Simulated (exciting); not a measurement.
A run of exciting sodium is set up as follows.

input.xml

```xml
<input>
  <title>CuSn</title>
  <structure speciespath="./" tshift="false">
    <crystal scale="1">
      <basevect>7.917952462182 0.000000000000 0.000000000000</basevect>
      <basevect>-3.958976231091 6.857147978289 0.000000000000</basevect>
      <basevect>0.000000000000 0.000000000000 9.611147069847</basevect>
    </crystal>
    <species speciesfile="Sn.xml" rmt="2.3">
      <atom coord="0.666666666700 0.333333333300 0.750000000000"/>
      <atom coord="0.333333333300 0.666666666700 0.250000000000"/>
    </species>
    <species speciesfile="Cu.xml" rmt="2">
      <atom coord="0.000000000000 0.000000000000 0.500000000000"/>
      <atom coord="0.000000000000 0.000000000000 0.000000000000"/>
    </species>
  </structure>
  <groundstate do="fromscratch" ngridk="7 7 5" rgkmax="9" gmaxvr="14" lmaxapw="10" lmaxmat="10" lmaxvr="8" xctype="GGA_PBE_SOL" stype="Fermi Dirac" swidth="0.00183747" nempty="22" ValenceRelativity="iora*" epsengy="1e-05" epspot="1e-05" maxscl="60" tforce="true" outputlevel="normal"/>
</input>
```

Potentials or basis: all-electron LAPW+lo, shipped species files, valence relativity iora*.

Run with:

```console
$ OMP_NUM_THREADS=1 exciting_smp
```

Question: What does it give for the band gap on the k mesh?

Answer: None (metal or under the smearing width).

Timing: the PBEsol single point behind this (4 atoms in its input) took 13 min (wall time) on one thread of Intel Xeon Platinum 8259CL (Skylake/Cascade Lake). The host was shared with other jobs.
